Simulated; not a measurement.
**CaTiN2: energies, forces and stress near the listed structure**

Aim: see how energy, forces, stress and gap of CaTiN2 answer to distortions that keep the symmetry, other functionals. Nothing is relaxed unless a step says so.

Computed with an electronic-structure code (DFT PBEsol, scalar-relativistic, plane waves, PAW, unless a step's input says otherwise).

2 further runs of the same task are left out: 1 that didn't finish, 1 set aside as unsound or not needed.

### Step 1. The starting structure

Symmetry: Pmmn, No. 59, orthorhombic system. Conventional cell: a = 3.613 Å, b = 3.937 Å, c = 7.542 Å, α = 90.00°, β = 90.00°, γ = 90.00°. Ca (site symmetry mm2) has 5 N at 2.37 to 2.67 Å as nearest neighbours. Ti (site symmetry mm2) has 5 N at 1.89 to 2.02 Å as nearest neighbours. N (site symmetry mm2) has 4 Ti at 1.99 to 2.02 Å as nearest neighbours. N (site symmetry mm2) is surrounded by 1 Ti at 1.89 Å and 5 Ca at 2.37 to 2.67 Å.

Coordinates:

```cif
data_structure
_symmetry_space_group_name_H-M 'P 1'
_symmetry_Int_Tables_number 1
_cell_length_a 3.6131
_cell_length_b 3.9365
_cell_length_c 7.5421
_cell_angle_alpha 90.000
_cell_angle_beta 90.000
_cell_angle_gamma 90.000
_cell_volume 107.27
loop_
_atom_site_label
_atom_site_type_symbol
_atom_site_fract_x
_atom_site_fract_y
_atom_site_fract_z
_atom_site_occupancy
Ca1 Ca 0.00000 0.50000 0.84900 1
Ca2 Ca 0.50000 0.00000 0.15100 1
Ti1 Ti 0.00000 0.50000 0.41400 1
Ti2 Ti 0.50000 0.00000 0.58600 1
N1 N 0.50000 0.50000 0.52550 1
N2 N 0.00000 0.00000 0.47450 1
N3 N 0.00000 0.50000 0.16320 1
N4 N 0.50000 0.00000 0.83680 1
```

The structure comes from the Crystallography Open Database.

### Step 2. Another functional, on a distorted cell: LDA

What differs from the listed cell: strain xx, yy, zz, yz, xz, xy = -1.1, -1.1, -1.1, +0.0, +0.0, +0.0 %.

Input file input.yaml:

```yaml
crystal:
  lattice:
    - [3.572091315, 0.0, 0.0]
    - [0.0, 3.891820725, 0.0]
    - [0.0, 0.0, 7.456497165]
  atoms:
    - { symbol: Ca, position: [0.0, 0.5, 0.849] }
    - { symbol: Ca, position: [0.5, 0.0, 0.151] }
    - { symbol: Ti, position: [0.0, 0.5, 0.414] }
    - { symbol: Ti, position: [0.5, 0.0, 0.586] }
    - { symbol: "N", position: [0.5, 0.5, 0.5255] }
    - { symbol: "N", position: [0.0, 0.0, 0.4745] }
    - { symbol: "N", position: [0.0, 0.5, 0.1632] }
    - { symbol: "N", position: [0.5, 0.0, 0.8368] }
basis:
  ecutwfc: 420
kpoints:
  mp_grid: { grid: [10, 10, 6] }
hamiltonian:
  xc: lda
scf:
  occupations: { method: gaussian, width: 0.05 }
output:
  forces: true
  stress: true
  eigenvalues: true
  populations: true
```

Run with:

```bash
dft run input.yaml --threads 1 --pin off --max-ram 2560MiB --backend cpu --events-out ev --progress --plain --runs-dir out
```

The log of the run (excerpt; [...] marks lines left out):

```text
Warning: RAYON_NUM_THREADS=1 ignored (pool sized by the plan → 1); use --threads N
[...]
Pseudopotentials: kind: paw
Pseudopotential: Ca, paw, valence charge 10, recommended cutoff 420 eV (normal), Ca.paw
Pseudopotential: Ti, paw, valence charge 12, recommended cutoff 420 eV (normal), Ti.paw
Pseudopotential: N, paw, valence charge 5, recommended cutoff 420 eV (normal), N.paw
Functional definition: SPW92
[...]
Crystal: 8 atoms, lattice volume = 103.660 Å³
Basis set: ecut = 420 eV, 2023 PW (Γ)
Bands: 40, of which v1, the nominal top of the filled ones, is band 32 counted from 1 (31 counted from 0)
Symmetry: 8 space group operations
Space group: Pmmn (ITA 59), of the structure as read, at distance tolerance 4.7e-5 Å
k-points: 144 of 600
[...]
SCF iter   1: F=—  HF=-9953.942890 eV  |F-HF|=—  |Δ(HF+E_count)|=         —  Δρ=1.28e-2  dr2=2.21e-1  ethr=1.77e-3  ⟨swp⟩=8.2  Hψ=27999  notcnv=0  defer=10
[...]
SCF iter   7: F=-9953.900627 eV  HF=-9953.900627 eV  |F-HF|=3.24e-9  |Δ(HF+E_count)|=   1.29e-8  Δρ=3.26e-6  dr2=8.48e-9  ethr=1.56e-10  ⟨swp⟩=9.3  Hψ=23203  notcnv=0
[...]
SCF converged after 7 iterations
Free energy (F): -9953.900627 eV
[...]
E sigma→0 (E₀):  -9953.900626 eV
Entropy (-TS):   -0.000001 eV (-0.000 meV/atom)
Fermi energy:    10.228533 eV
[...]
--- Forces (eV/Å), atoms counted from 1 ---
  atom   1  Ca     0.00000000     0.00000000     0.14867965
  atom   2  Ca     0.00000000     0.00000000    -0.14867965
  atom   3  Ti     0.00000000     0.00000000    -1.57513503
  atom   4  Ti     0.00000000     0.00000000     1.57513503
  atom   5  N      0.00000000     0.00000000     0.22581074
  atom   6  N      0.00000000     0.00000000    -0.22581074
  atom   7  N      0.00000000     0.00000000     0.84880995
  atom   8  N      0.00000000     0.00000000    -0.84880995
[...]
--- Stress (GPa, compression-positive) ---
        0.112725       0.000000       0.000000
        0.000000      -3.156903       0.000000
        0.000000       0.000000      -5.857589
  P = ⅓ Tr σ = -2.9673 GPa (-29.673 kbar)
--- Band table (eV; the first three rows and the last of 144) ---
[...]
--- Löwdin populations: 8 sites ---
  site symbol       q [e]
     0     Ca      8.3888
     1     Ca      8.3888
     2     Ti     11.1753
     3     Ti     11.1753
     4      N      5.8138
     5      N      5.8138
     6      N      6.2298
     7      N      6.2298
  spilling = 0.012260 (of n_electrons = 64.000000)
```

Wall time 42 s (1 thread of Arm Neoverse V1, shared host); peak memory 0.62 GiB.

Per atom:

```
atom  Löwdin electrons
 Ca1              8.39
 Ca2              8.39
 Ti3             11.18
 Ti4             11.18
  N5              5.81
  N6              5.81
  N7              6.23
  N8              6.23
```

The Löwdin counts miss 0.78 of the 64 electrons, which the atomic orbitals do not span, so they are no charges.

### Step 3. A distortion that keeps the symmetry

Against the listed cell: strain xx, yy, zz, yz, xz, xy = +2.3, -4.5, -2.8, +0.0, +0.0, +0.0 %; atoms moved by 0.06 Å root mean square, at most 0.09 Å.

Input file input.yaml:

```yaml
crystal:
  lattice:
    - [3.696707134, 0.0, 0.0]
    - [0.0, 3.757979725, 0.0]
    - [0.0, 0.0, 7.328206044]
  atoms:
    - { symbol: Ca, position: [0.0, 0.5, 0.8523237357] }
    - { symbol: Ca, position: [0.5, 0.0, 0.1476762643] }
    - { symbol: Ti, position: [0.0, 0.5, 0.4016267755] }
    - { symbol: Ti, position: [0.5, 0.0, 0.5983732245] }
    - { symbol: "N", position: [0.5, 0.5, 0.5184923727] }
    - { symbol: "N", position: [0.0, 0.0, 0.4815076273] }
    - { symbol: "N", position: [0.0, 0.5, 0.1568834148] }
    - { symbol: "N", position: [0.5, 0.0, 0.8431165852] }
basis:
  ecutwfc: 420
kpoints:
  mp_grid: { grid: [10, 10, 6] }
hamiltonian:
  xc: pbesol
scf:
  occupations: { method: gaussian, width: 0.05 }
output:
  forces: true
  stress: true
  eigenvalues: true
```

Run with:

```bash
dft run input.yaml --threads 1 --pin off --max-ram 2560MiB --backend cpu --events-out ev --progress --plain --runs-dir out
```

The log of the run (excerpt; [...] marks lines left out):

```text
Warning: RAYON_NUM_THREADS=1 ignored (pool sized by the plan → 1); use --threads N
[...]
[... 4 set-up lines as earlier in the session ...]
Functional definition: PBEsol
[...]
Crystal: 8 atoms, lattice volume = 101.805 Å³
Basis set: ecut = 420 eV, 2005 PW (Γ), exchange–correlation on 50×54×100 points (8 copies of the dense FFT grid, shifted against one another)
Bands: 40, of which v1, the nominal top of the filled ones, is band 32 counted from 1 (31 counted from 0)
[... 2 set-up lines as earlier in the session ...]
k-points: 144 of 600
[...]
SCF iter   7: F=-10061.153257 eV  HF=-10061.153257 eV  |F-HF|=4.44e-9  |Δ(HF+E_count)|=   8.76e-8  Δρ=3.84e-6  dr2=1.27e-8  ethr=1.56e-10  ⟨swp⟩=8.7  Hψ=21462  notcnv=0
[...]
SCF converged after 7 iterations
Free energy (F): -10061.153257 eV
[...]
E sigma→0 (E₀):  -10061.153257 eV
Fermi energy:    10.886660 eV
[...]
--- Forces (eV/Å), atoms counted from 1 ---
  atom   1  Ca    -0.00000000     0.00000000    -0.61401014
  atom   2  Ca     0.00000000     0.00000000     0.61401014
  atom   3  Ti    -0.00000000     0.00000000     1.44855622
  atom   4  Ti     0.00000000     0.00000000    -1.44855622
  atom   5  N     -0.00000000     0.00000000    -0.42337436
  atom   6  N      0.00000000     0.00000000     0.42337436
  atom   7  N      0.00000000     0.00000000    -0.35272307
  atom   8  N     -0.00000000     0.00000000     0.35272307
[...]
--- Stress (GPa, compression-positive) ---
       -0.541452       0.000000      -0.000000
        0.000000       7.910053      -0.000000
       -0.000000      -0.000000      10.069327
  P = ⅓ Tr σ = 5.8126 GPa (58.126 kbar)
--- Band table (eV; the first three rows and the last of 144) ---
[...]
```

It took 40 s on 1 thread of Arm Neoverse V1, shared host; peak memory 0.64 GiB.

### Step 4. Variant: mp_grid.shift [0.5, 0.5, 0.5], preconditioner kerker_dos

Changes to input.yaml since step 3:

```diff
@@ -17,3 +17,3 @@
 kpoints:
-  mp_grid: { grid: [10, 10, 6] }
+  mp_grid: { grid: [10, 10, 6], shift: [0.5, 0.5, 0.5] }
 hamiltonian:
@@ -22,5 +22,6 @@
   occupations: { method: gaussian, width: 0.05 }
+  mixing: { preconditioner: kerker_dos }
 output:
   forces: true
+  eigenvalues: true
   stress: true
-  eigenvalues: true
```

Run with:

```bash
dft run input.yaml --threads 1 --pin off --max-ram 2560MiB --backend cpu --events-out ev --progress --plain --runs-dir out
```

The log of the run (excerpt; [...] marks lines left out):

```text
Warning: RAYON_NUM_THREADS=1 ignored (pool sized by the plan → 1); use --threads N
[...]
[... 5 set-up lines as earlier in the session ...]
[...]
Crystal: 8 atoms, lattice volume = 101.805 Å³
Basis set: ecut = 420 eV, 2005 PW (Γ), exchange–correlation on 50×54×100 points (8 copies of the dense FFT grid, shifted against one another)
Bands: 40, of which v1, the nominal top of the filled ones, is band 32 counted from 1 (31 counted from 0)
[... 2 set-up lines as earlier in the session ...]
k-points: 75 of 600
[...]
SCF iter   9: F=-10061.153422 eV  HF=-10061.153422 eV  |F-HF|=8.94e-9  |Δ(HF+E_count)|=   3.13e-8  Δρ=4.08e-6  dr2=1.70e-8  ethr=1.56e-10  ⟨swp⟩=8.3  Hψ=10219  notcnv=0
[...]
SCF converged after 9 iterations
Free energy (F): -10061.153422 eV
[...]
E sigma→0 (E₀):  -10061.153422 eV
Fermi energy:    10.968469 eV
[...]
--- Forces (eV/Å), atoms counted from 1 ---
  atom   1  Ca    -0.00000000     0.00000000    -0.61433014
  atom   2  Ca     0.00000000     0.00000000     0.61433014
  atom   3  Ti    -0.00000000     0.00000000     1.44961573
  atom   4  Ti     0.00000000     0.00000000    -1.44961573
  atom   5  N     -0.00000000     0.00000000    -0.42335895
  atom   6  N      0.00000000     0.00000000     0.42335895
  atom   7  N      0.00000000     0.00000000    -0.35273319
  atom   8  N     -0.00000000     0.00000000     0.35273319
[...]
--- Stress (GPa, compression-positive) ---
       -0.544593       0.000000      -0.000000
        0.000000       7.909616      -0.000000
       -0.000000      -0.000000      10.067939
  P = ⅓ Tr σ = 5.8110 GPa (58.110 kbar)
--- Band table (eV; the first three rows and the last of 75) ---
[...]
```

It took 23 s on 1 thread of Arm Neoverse V1, shared host; peak memory 0.49 GiB.

```
    run     ending  energy change  pressure (GPa)  gap (eV)  force (eV/Å)  cycles  time
 step 3  converged              0             5.8      0.85          1.45       7  40 s
variant  converged   0.0 meV/atom             5.8      1.16          1.45       9  23 s
```

Changing the k-point mesh and mixing moves the energy by 0.0 meV/atom, and the gap on the mesh goes from 0.85 to 1.16 eV. Sampling errors of the energy have no fixed sign. A gap read on a mesh depends on which points the mesh holds, and a coarse mesh shifts the density too. Cost: 9 SCF cycles against 7, 23 s against 40 s.

### Step 5. Summary of results

| step | case | energy (meV/atom) | pressure (GPa) | largest force (eV/Å) | gap on the mesh (eV) |
| --- | --- | --- | --- | --- | --- |
|  | listed cell, run earlier | 0 | -3.7 | 1.61 | 0.29 |
| 2 | another functional, on a distorted cell: LDA | n/a | -3.0 | 1.58 | 0.25 |
| 3 | a distortion that keeps the symmetry | +11.0 | 5.8 | 1.45 | 0.85 |

Energies are counted from the listed cell, with the smearing taken to zero. Other atoms or functionals have another zero of energy (n/a). 

**Reading.** At the listed geometry the pressure is -3.7 GPa and the largest force 1.61 eV/Å: not this functional's equilibrium. No comparable point lies below the listed cell.

These are semilocal Kohn-Sham gaps, which aren't the measured quantity. Such gaps usually fall short of the measured ones.
